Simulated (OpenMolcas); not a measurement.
# Nb²⁺ among point charges: CASSCF and CASPT2 levels and susceptibility, part 2 of 2

Aim: the splitting of the states of Nb²⁺ in the field of 6 point charges, its lowest levels with spin-orbit coupling and its magnetic susceptibility.

OpenMolcas 26.06; ANO-RCC-VTZP, DKH2, active space 3 electrons in 5 orbitals (4d), orbitals: per spin and parity. Surroundings: 6 point charges of -1 e arranged as a trigonal prism (D3h), 2.29 Å from the ion, with a polar angle of 58.4° against the regular 49.1°. The steps go on from the part before.

## (5) RASSI: spin-orbit coupling between the states

a.inp

```
&RASSI
NrOfJobIphs=2 10 40
1 2 3 4 5 6 7 8 9 10
1 2 3 4 5 6 7 8 9 10 11 12 13 14 15 16 17 18 19 20 21 22 23 24 25 26 27
28 29 30 31 32 33 34 35 36 37 38 39 40
IphNames
JOB001
JOB002
EJob
SpinOrbit
DIPRint=1.0
SOCoupling=1000.0
Subsets=2
Property=9
'ANGMOM' 1 'ANGMOM' 2 'ANGMOM' 3 'MLTPL  1' 1 'MLTPL  1' 2 'MLTPL  1' 3
'AMFI' 1 'AMFI' 2 'AMFI' 3
SOProperty=3
'ANGMOM' 1 'ANGMOM' 2 'ANGMOM' 3
```

The program printed:

```text
SPIN-FREE ENERGIES:
  (Shifted by EMIN (a.u.) =      -3818.8970582699)

 SF State       Relative EMIN(au)   Rel lowest level(eV)    D:o, cm**(-1)      L_eff

     1             0.0000000000        0.0000000000              0.0000         2.9
     2             0.0012193462        0.0331801012            267.6156         2.9
     3             0.0023210873        0.0631600043            509.4198         2.9
     4             0.0072843814        0.1982181160           1598.7369         2.9
     5             0.0072843823        0.1982181408           1598.7371         2.9
     6             0.0231104585        0.6288676114           5072.1594         2.9
     7             0.0231104585        0.6288676114           5072.1594         2.9
    11             0.0421998408        1.1483161678           9261.7945         3.8
    12             0.0421998416        1.1483161889           9261.7947         3.8
     8             0.0479344784        1.3043636067          10520.4020         1.0
    13             0.0508182250        1.3828343482          11153.3112         3.8
    14             0.0510145591        1.3881768716          11196.4016         3.8
    15             0.0535910191        1.4582859200          11761.8692         4.1
    16             0.0535910237        1.4582860454          11761.8702         4.1
    17             0.0546692737        1.4876267228          11998.5187         4.2
    18             0.0546692829        1.4876269723          11998.5207         4.2
    19             0.0578552174        1.5743206675          12697.7525         3.5
    20             0.0579144295        1.5759319106          12710.7481         3.0
    21             0.0593708953        1.6155643627          13030.4054         2.8
    22             0.0593709017        1.6155645375          13030.4068         2.8
     9             0.0600219082        1.6332793277          13173.2862         1.1
    10             0.0600219112        1.6332794083          13173.2868         1.1
    23             0.0684483003        1.8625731367          15022.6655         4.8
    24             0.0707667966        1.9256626362          15531.5166         4.8
    25             0.0757460516        2.0611550673          16624.3368         4.6
    26             0.0757460533        2.0611551126          16624.3371         4.6
    27             0.0773066624        2.1036214497          16966.8512         3.9
    28             0.0832638826        2.2657256710          18274.3099         4.6
    29             0.0832638826        2.2657256710          18274.3099         4.6
    30             0.0833239130        2.2673591790          18287.4851         4.5
    31             0.0833239130        2.2673591790          18287.4851         4.5
    32             0.0841116972        2.2887958806          18460.3837         1.7
    33             0.0841117029        2.2887960358          18460.3850         1.7
    34             0.0853070145        2.3213221210          18722.7256         2.5
    35             0.0870528834        2.3688296344          19105.8995         3.8
    36             0.0870528882        2.3688297646          19105.9005         3.8
    37             0.0873953207        2.3781478284          19181.0558         2.5
    38             0.0873953214        2.3781478471          19181.0560         2.5
    39             0.1130137773        3.0752615456          24803.6571         2.8
    40             0.1130137798        3.0752616127          24803.6577         2.8
Eigenvalues of complex Hamiltonian:
   -----------------------------------
  (Shifted by EMIN (a.u.) =      -3818.8970582699)

 SO State       Relative EMIN(au)   Rel lowest level(eV)    D:o, cm**(-1)     J-value

     1            -0.0022532958        0.0000000000              0.0000         1.5
     2            -0.0022532958        0.0000000000              0.0000         1.5
     3            -0.0019136434        0.0092424112             74.5451         2.4
     4            -0.0019136434        0.0092424112             74.5451         2.4
     5            -0.0008406563        0.0384398773            310.0385         2.7
     6            -0.0008406563        0.0384398773            310.0385         2.7
     7             0.0001454899        0.0652742818            526.4726         1.9
     8             0.0001454899        0.0652742818            526.4726         1.9
     9             0.0028150144        0.1379157460           1112.3655         2.0
    10             0.0028150144        0.1379157460           1112.3655         2.0
    11             0.0051129515        0.2004457998           1616.7044         1.7
    12             0.0051129515        0.2004457998           1616.7044         1.7
    13             0.0062393725        0.2310972768           1863.9252         3.0
    14             0.0062393725        0.2310972768           1863.9252         3.0
    15             0.0076819298        0.2703512603           2180.5300         3.4
    16             0.0076819298        0.2703512603           2180.5300         3.4
    17             0.0078207969        0.2741300251           2211.0078         3.9
    18             0.0078207969        0.2741300251           2211.0078         3.9
    19             0.0078635645        0.2752937918           2220.3942         2.8
    20             0.0078635645        0.2752937918           2220.3942         2.8
    21             0.0209162892        0.6304765265           5085.1361         2.9
    22             0.0209162892        0.6304765265           5085.1361         2.9
    23             0.0226314758        0.6771491311           5461.5761         3.3
    24             0.0226314758        0.6771491311           5461.5761         3.3
    25             0.0240232884        0.7150222806           5767.0436         3.2
    26             0.0240232884        0.7150222806           5767.0436         3.2
    27             0.0251453971        0.7455564137           6013.3180         2.7
    28             0.0251453971        0.7455564137           6013.3180         2.7
    29             0.0399124511        1.1473884250           9254.3118         3.3
    30             0.0399124511        1.1473884250           9254.3118         3.3
    31             0.0440398163        1.2596997530          10160.1637         3.2
    32             0.0440398163        1.2596997530          10160.1637         3.2
    33             0.0468920263        1.3373123412          10786.1514         1.4
    34             0.0468920263        1.3373123412          10786.1514         1.4
    35             0.0473362165        1.3493993718          10883.6399         1.7
    36             0.0473362165        1.3493993718          10883.6399         1.7
    37             0.0495569410        1.4098283628          11371.0326         3.1
    38             0.0495569410        1.4098283628          11371.0326         3.1
    39             0.0507746715        1.4429644986          11638.2936         2.3
    40             0.0507746715        1.4429644986          11638.2936         2.3
    41             0.0521348619        1.4799771660          11936.8209         3.8
Weights of the five most important spin-orbit-free states for each spin-orbit state.

 SO State  Total energy (au)           Spin-free states, spin, and weights
 -------------------------------------------------------------------------------------------------------
    1        -0.002253       2 1.5  0.5663    3 1.5  0.4186    7 1.5  0.0029    6 1.5  0.0029    1 1.5  0.0026
    2        -0.002253       2 1.5  0.5663    3 1.5  0.4186    7 1.5  0.0029    6 1.5  0.0029    1 1.5  0.0026
    3        -0.001914       1 1.5  0.8252    4 1.5  0.0849    5 1.5  0.0849   19 0.5  0.0022   34 0.5  0.0009
    4        -0.001914       1 1.5  0.8252    4 1.5  0.0849    5 1.5  0.0849   19 0.5  0.0022   34 0.5  0.0009
    5        -0.000841       1 1.5  0.9135    4 1.5  0.0399    5 1.5  0.0399    2 1.5  0.0024    3 1.5  0.0017
    6        -0.000841       1 1.5  0.9135    4 1.5  0.0399    5 1.5  0.0399    2 1.5  0.0024    3 1.5  0.0017
    7         0.000145       2 1.5  0.6977    3 1.5  0.2916    6 1.5  0.0035    7 1.5  0.0035   13 0.5  0.0006
    8         0.000145       2 1.5  0.6977    3 1.5  0.2916    6 1.5  0.0035    7 1.5  0.0035   13 0.5  0.0006
    9         0.002815       3 1.5  0.6987    2 1.5  0.2935    7 1.5  0.0027    6 1.5  0.0027   15 0.5  0.0006
   10         0.002815       3 1.5  0.6987    2 1.5  0.2935    7 1.5  0.0027    6 1.5  0.0027   15 0.5  0.0006
   11         0.005113       3 1.5  0.5714    2 1.5  0.4236   15 0.5  0.0021   16 0.5  0.0021   30 0.5  0.0003
   12         0.005113       3 1.5  0.5714    2 1.5  0.4236   15 0.5  0.0021   16 0.5  0.0021   30 0.5  0.0003
```

Time for these steps: 18 s (1 thread, shared host).

Spin-free states, with their symmetry labels:

```csv
state,degeneracy,E (cm-1),free-ion L (%)
4A2,1,0,F (100)
4A1,1,268,F (100)
4A2,1,509,F (100)
4E,2,1599,F (97)
4E,2,5072,F (100)
2E,2,9262,G (60)
4A2,1,10520,P (100)
2A2,1,11153,G (97)
2A1,1,11196,G (95)
2E,2,11762,G (74)
2E,2,11999,G (57)
2A1,1,12698,G (76)
2A2,1,12711,P (60)
2E,2,13030,P (39)
4E,2,13173,P (97)
2A1,1,15023,H (96)
2A2,1,15532,H (98)
2E,2,16624,H (72)
2A2,1,16967,H (61)
doublet,2,18274,H (93)
doublet,2,18287,H (74)
2E,2,18460,D (66)
2A1,1,18723,D (76)
2E,2,19106,H (53)
```

With spin-orbit coupling:

| E (cm-1) | Degeneracy | 2S+1 | g |
| --- | --- | --- | --- |
| 0.0 | 2 | 4 | 0.00 0.00 0.23 |
| 74.5 | 2 | 4 | 1.97 1.99 1.99 |
| 310.0 | 2 | 4 | 0.00 0.00 5.80 |
| 526.5 | 2 | 4 | 1.55 1.55 3.31 |
| 1112 | 2 | 4 | 1.53 1.53 7.30 |
| 1617 | 2 | 4 | 0.00 0.00 11.73 |
| 1864 | 2 | 4 | 2.58 3.00 3.00 |
| 2181 | 2 | 4 | 0.00 0.00 3.98 |
| 2211 | 2 | 4 | 1.40 4.96 4.96 |
| 2220 | 2 | 4 | 0.01 0.01 7.82 |
| 5085 | 2 | 4 | 0.04 0.04 2.13 |
| 5462 | 2 | 4 | 0.00 0.00 1.86 |
| 5767 | 2 | 4 | 0.03 0.03 5.83 |
| 6013 | 2 | 4 | 0.04 0.04 9.78 |
| 9254 | 2 | 2 | 0.00 0.00 1.78 |
| 10160 | 2 | 2 | 0.27 0.27 5.52 |
| 10786 | 2 | 4 | 0.00 0.00 5.80 |
| 10884 | 2 | 4 | 1.94 3.65 3.65 |
| 11371 | 2 | 2 | 0.09 0.09 3.79 |
| 11638 | 2 | 2 | 0.41 0.41 6.67 |
| 11937 | 2 | 2 | 0.41 2.30 2.30 |
| 12252 | 2 | 2 | 0.00 0.00 9.44 |
| 12405 | 2 | 2 | 1.70 2.99 2.99 |
| 12634 | 2 | 2 | 0.24 0.24 6.41 |

The table of states holds 24 of 33 computed; the rest, higher up, is left out. Labels of spin-orbit levels are those of the rotation subgroup (D3 for D3h). Principal g values are given for doublets only; a zero marks a field direction without first-order Zeeman splitting.

Powder χT (cm³ K/mol): 0.01 at 2 K, 0.01 at 5 K, 0.02 at 10 K, 0.04 at 20 K, 0.13 at 50 K, 0.28 at 100 K, 0.41 at 150 K, 0.53 at 200 K, 0.63 at 250 K, 0.73 at 300 K.

## (6) CASPT2: IPEA 0.25, imaginary shift 0.1 (closed shells correlated: 4s 4p)

a.inp

```
>>> COPY JOB001 $Project.JobIph
&CASPT2
Multistate=10 1 2 3 4 5 6 7 8 9 10
NoMult
Frozen=14
IPEA=0.25
Imaginary=0.1
MaxIter=60
WThr=0.0 0.3 0.05
PrWF=0.5
NoMix
>>> COPY JOB002 $Project.JobIph
&CASPT2
Multistate=40 1 2 3 4 5 6 7 8 9 10 11 12 13 14 15 16 17 18 19 20 21 22
23 24 25 26 27 28 29 30 31 32 33 34 35 36 37 38 39 40
NoMult
Frozen=14
IPEA=0.25
Imaginary=0.1
MaxIter=60
WThr=0.0 0.3 0.05
PrWF=0.5
NoMix
```

The program printed:

```text
Orbital specifications:
      -----------------------

      Symmetry species                           1
                                                 a
      Frozen orbitals                           14
      Inactive orbitals                          4
      Active orbitals                            5
      Secondary orbitals                        45
      Deleted orbitals                           0
      Number of basis functions                 68
Type of calculation                        SS-CASPT2
      Fock operator                              state-specific
      IPEA shift                                 0.25
      Real shift                                 0.00
      Imaginary shift                            0.10
      The input orbitals will be transformed to quasi-canonical
Reference energy:       -3818.8970582699
      E2 (Non-variational):      -0.2848770000
      Shift correction:          -0.0006411583
      E2 (Variational):          -0.2855181583
      Total energy:           -3819.1825764282
      Residual norm:              0.0000004048
      Reference weight:           0.93430
      Contributions to the CASPT2 correlation energy
      Active & Virtual Only:         -0.0193350342
      One Inactive Excited:          -0.1177836764
      Two Inactive Excited:          -0.1477582894
Reference energy:       -3818.8958389237
      E2 (Non-variational):      -0.2851672979
      Shift correction:          -0.0006956178
      E2 (Variational):          -0.2858629156
      Total energy:           -3819.1817018393
      Residual norm:              0.0000002989
      Reference weight:           0.93619
      Contributions to the CASPT2 correlation energy
      Active & Virtual Only:         -0.0191763578
      One Inactive Excited:          -0.1185793330
      Two Inactive Excited:          -0.1474116071
::    CASPT2 Root  1     Total energy:  -3819.18257643
::    CASPT2 Root  2     Total energy:  -3819.18170184
::    CASPT2 Root  3     Total energy:  -3819.18138798
::    CASPT2 Root  4     Total energy:  -3819.17579680
::    CASPT2 Root  5     Total energy:  -3819.17579827
::    CASPT2 Root  6     Total energy:  -3819.15577792
::    CASPT2 Root  7     Total energy:  -3819.15684698
::    CASPT2 Root  8     Total energy:  -3819.14186771
::    CASPT2 Root  9     Total energy:  -3819.13051563
::    CASPT2 Root 10     Total energy:  -3819.13051221
Orbital specifications:
      -----------------------

      Symmetry species                           1
                                                 a
      Frozen orbitals                           14
      Inactive orbitals                          4
      Active orbitals                            5
      Secondary orbitals                        45
      Deleted orbitals                           0
      Number of basis functions                 68
Type of calculation                        SS-CASPT2
      Fock operator                              state-specific
      IPEA shift                                 0.25
      Real shift                                 0.00
      Imaginary shift                            0.10
      The input orbitals will be transformed to quasi-canonical
Reference energy:       -3818.8548584291
      E2 (Non-variational):      -0.2951065311
      Shift correction:          -0.0012120574
      E2 (Variational):          -0.2963185885
      Total energy:           -3819.1511770176
      Residual norm:              0.0000008099
      Reference weight:           0.92126
      Contributions to the CASPT2 correlation energy
      Active & Virtual Only:         -0.0311449989
      One Inactive Excited:          -0.1131887193
      Two Inactive Excited:          -0.1507728129
Reference energy:       -3818.8548584283
      E2 (Non-variational):      -0.2954341634
      Shift correction:          -0.0012365805
      E2 (Variational):          -0.2966707440
      Total energy:           -3819.1515291723
      Residual norm:              0.0000008057
      Reference weight:           0.92039
      Contributions to the CASPT2 correlation energy
      Active & Virtual Only:         -0.0315010347
      One Inactive Excited:          -0.1131602405
      Two Inactive Excited:          -0.1507728883
::    CASPT2 Root  1     Total energy:  -3819.15117702
::    CASPT2 Root  2     Total energy:  -3819.15152917
::    CASPT2 Root  3     Total energy:  -3819.14603657
::    CASPT2 Root  4     Total energy:  -3819.14526714
::    CASPT2 Root  5     Total energy:  -3819.14349794
::    CASPT2 Root  6     Total energy:  -3819.14312263
::    CASPT2 Root  7     Total energy:  -3819.14248126
::    CASPT2 Root  8     Total energy:  -3819.14253272
::    CASPT2 Root  9     Total energy:  -3819.14634449
::    CASPT2 Root 10     Total energy:  -3819.14213921
::    CASPT2 Root 11     Total energy:  -3819.14257174
::    CASPT2 Root 12     Total energy:  -3819.14271527
::    CASPT2 Root 13     Total energy:  -3819.12513286
::    CASPT2 Root 14     Total energy:  -3819.12494243
::    CASPT2 Root 15     Total energy:  -3819.11727998
::    CASPT2 Root 16     Total energy:  -3819.11699698
::    CASPT2 Root 17     Total energy:  -3819.11812706
::    CASPT2 Root 18     Total energy:  -3819.11172069
::    CASPT2 Root 19     Total energy:  -3819.11160143
::    CASPT2 Root 20     Total energy:  -3819.10972065
::    CASPT2 Root 21     Total energy:  -3819.10964974
::    CASPT2 Root 22     Total energy:  -3819.12447721
::    CASPT2 Root 23     Total energy:  -3819.12456976
::    CASPT2 Root 24     Total energy:  -3819.11383227
::    CASPT2 Root 25     Total energy:  -3819.10743382
::    CASPT2 Root 26     Total energy:  -3819.10761943
::    CASPT2 Root 27     Total energy:  -3819.11172084
::    CASPT2 Root 28     Total energy:  -3819.11175861
::    CASPT2 Root 29     Total energy:  -3819.09417773
::    CASPT2 Root 30     Total energy:  -3819.09411829
```

This run: 19 s of run time, 1 thread, shared host.

SS-CASPT2: lowest energy less the reference's lowest, -0.2855 hartree; reference weights 0.895 to 0.942.

Spin-free states, with their symmetry labels:

| state | degeneracy | E (cm-1) | free-ion L (%) |
| --- | --- | --- | --- |
| 4A2 | 1 | 0 | F (100) |
| 4A1 | 1 | 192 | F (100) |
| 4A2 | 1 | 261 | F (100) |
| 4E | 2 | 1488 | F (97) |
| 4E | 2 | 5764 | F (100) |
| 2E | 2 | 6853 | G (60) |
| 2A1 | 1 | 7952 | G (76) |
| 2A2 | 1 | 8020 | G (97) |
| 2A1 | 1 | 8188 | G (95) |
| 2E | 2 | 8618 | G (74) |
| 2E | 2 | 8764 | P (39) |
| 2E | 2 | 8794 | G (57) |
| 2A2 | 1 | 8875 | P (60) |
| 4A2 | 1 | 8935 | P (100) |
| 4E | 2 | 11426 | P (97) |
| 2A1 | 1 | 12607 | H (96) |
| 2A2 | 1 | 12649 | H (98) |
| 2E | 2 | 12741 | D (66) |
| 2A2 | 1 | 14145 | H (61) |
| 2E | 2 | 14362 | H (72) |
| 2A1 | 1 | 15088 | D (76) |
| 2E | 2 | 15547 | D (78) |
| doublet | 2 | 15564 | H (93) |
| doublet | 2 | 15998 | H (74) |

With spin-orbit coupling:

```
E (cm-1)  Degeneracy  2S+1                g
       0           2     4   0.00 0.00 0.17
     200           2     4   1.92 1.92 1.97
     460           2     4   0.00 0.00 5.79
     550           2     4   0.49 0.49 3.77
    1090           2     4   0.49 0.49 7.76
    1590           2     4  0.00 0.00 11.78
    1920           2     4   2.58 3.10 3.10
    2230           2     4   0.00 0.00 4.01
    2270           2     4   0.00 0.00 7.82
    2270           2     4   1.42 5.14 5.14
    5880           2     4   0.03 0.03 2.12
    6230           2     4   0.00 0.00 1.84
    6530           2     4   0.19 0.19 5.74
    6740           2     4   0.20 0.20 9.61
    7010           2     2   0.00 0.00 1.90
    7860           2     2   0.41 0.41 5.12
    8270           2     2   1.36 1.36 1.78
    8610           2     2   0.48 0.48 4.16
    8730           2     2   0.00 0.00 4.46
    8790           2     2   0.38 0.38 6.47
    8960           2     2   0.32 0.40 0.40
    9230           2     4   1.10 2.82 2.82
    9300           2     2   0.00 0.00 9.44
    9600           2     2   0.67 0.67 1.77
```

Powder χT (cm³ K/mol): 0.00 at 2 K, 0.01 at 5 K, 0.02 at 10 K, 0.04 at 20 K, 0.09 at 50 K, 0.20 at 100 K, 0.32 at 150 K, 0.44 at 200 K, 0.55 at 250 K, 0.65 at 300 K.

## (7) The methods side by side

A. CASSCF
B. SS-CASPT2, IPEA 0.25, imaginary shift 0.1 (closed shells correlated: 4s 4p)

```
method  ground state  first state of that spin (cm-1)  first gap with spin-orbit (cm-1)  χT at 300 K
     A           4A2                        4A1 267.6                              74.5         0.73
     B           4A2                          4A1 192                             197.5         0.65
```

## (8) What came out

What follows sums up all 2 parts.

```
                                            quantity                                                                        value
                                              method  SS-CASPT2, IPEA 0.25, imaginary shift 0.1 (closed shells correlated: 4s 4p)
                              spin-free ground state                                              4A2, 1-fold in its orbital part
first state of the same spin within the active space                                                              4A1 at 192 cm⁻¹
                                        lowest level                                                 2-fold, g = 0.00, 0.00, 0.17
                                          next level                                                                   197.5 cm⁻¹
                                         χT at 300 K                                                               0.65 cm³ K/mol
                           effective moment at 300 K                                                                      2.28 μB
```

Cost by method:

```
                                              method  time of its own steps  time with the reference
                                           A. CASSCF                   18 s                     18 s
B. SS-CASPT2, IPEA 0.25, imaginary shift 0.1, +4s 4p                   19 s                     36 s
```

Times are of one thread on a shared host.

What this shows: The spin-free ground state (4A2) comes to 100 % from free-ion F terms and keeps the highest spin of the shell. χT at 300 K is 0.65, against 1.88 cm³ K/mol for the spin alone, so spin-orbit coupling lowers it. CASPT2 does not keep the components of a term degenerate, and the means are used. The field of point charges can differ much from that of real complexes. Point charges carry no covalency, so the field is a model and not that of real ligands.

Run times: of two timed runs behind this, the shorter took 18 s of wall time and the longer 19 s, on one thread (processor not recorded). Launch command: `OMP_NUM_THREADS=1 MOLCAS_MEM=1689 MOLCAS_PROJECT=a pymolcas a.inp > a.log`.
